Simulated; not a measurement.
Runs of the program on IrRu. It takes space group R-3m (No. 166, trigonal). Conventional cell: a = 2.696 Å, b = 2.696 Å, c = 13.277 Å, α = 90.00°, β = 90.00°, γ = 120.00°. Around Ir (site symmetry -3m) lie 6 Ir at 2.70 Å and 6 Ru at 2.71 Å. Ru (site symmetry -3m) has 6 Ru at 2.70 Å and 6 Ir at 2.71 Å as nearest neighbours. The cell comes from a database or a generator and needn't be the stable form of this composition.

| task | level | cell | k mesh | points for each segment of the path | mesh quality | gap on the mesh (eV) | V0 of scaled cells (Å³/atom) | B0 (GPa) |
| --- | --- | --- | --- | --- | --- | --- | --- | --- |
| single point | PBEsol0 | as given | 6 × 6 × 6 | - | coarse | none | - | - |
| relaxation of cell and atoms | PBEsol0 | relaxed | 6 × 6 × 6 | - | coarse | none | - | - |
| equation of state | PBEsol | as given | 11 × 11 × 11 | - | not flagged | - | 13.69 | 367 |
| band structure | PBEsol | as given | 11 × 11 × 11 | 14 | not flagged | none | - | - |
| equation of state | PBE0 | as given | 6 × 6 × 6 | - | coarse | - | 13.70 | (a) |

Alike in all rows: potentials or basis built-in PAW; no spin polarisation; cutoff (eV) 420; smearing fermi-dirac 0.05 eV.

Problem. Estimate the missing entries.

Solution. (a) 366.

Caveats: some runs use coarse meshes; the PAW data sets come from PBE, with cores solved anew for the run's functional, which leaves a small shift of forces and pressure; the cell was scaled at fixed shape and fractional positions, which overstates the stiffness of a crystal with free parameters, most of all of layers and chains (some runs); the plane-wave basis is chosen anew once the cell has moved, so the energies of steps on either side of that aren't comparable (some runs).

A k mesh can miss the band edges, and the runs leave out spin-orbit coupling on Ir, Ru.

A gap of «none» marks a metal or a gap under the smearing width.

Not every run made on this cell is shown here.

Wall time of the runs with 2 atoms in the input: PBEsol band structure, 5 s on 2 threads; PBEsol0 single point, 15 s on one NVIDIA H100 GPU, with 2 threads; PBEsol equation of state, 22 s on one thread; PBEsol0 cell relaxation, 78 s on one NVIDIA H100 GPU, with 2 threads; PBE0 equation of state, 19 min on 2 threads. They ran on 1 to 2 threads of various AMD EPYC, Arm Neoverse and Intel Xeon processors, plus one NVIDIA H100 GPU for 2 of the runs. Each time covers all that its run computed. The hosts were shared, so the times are rough. The program was a development build.
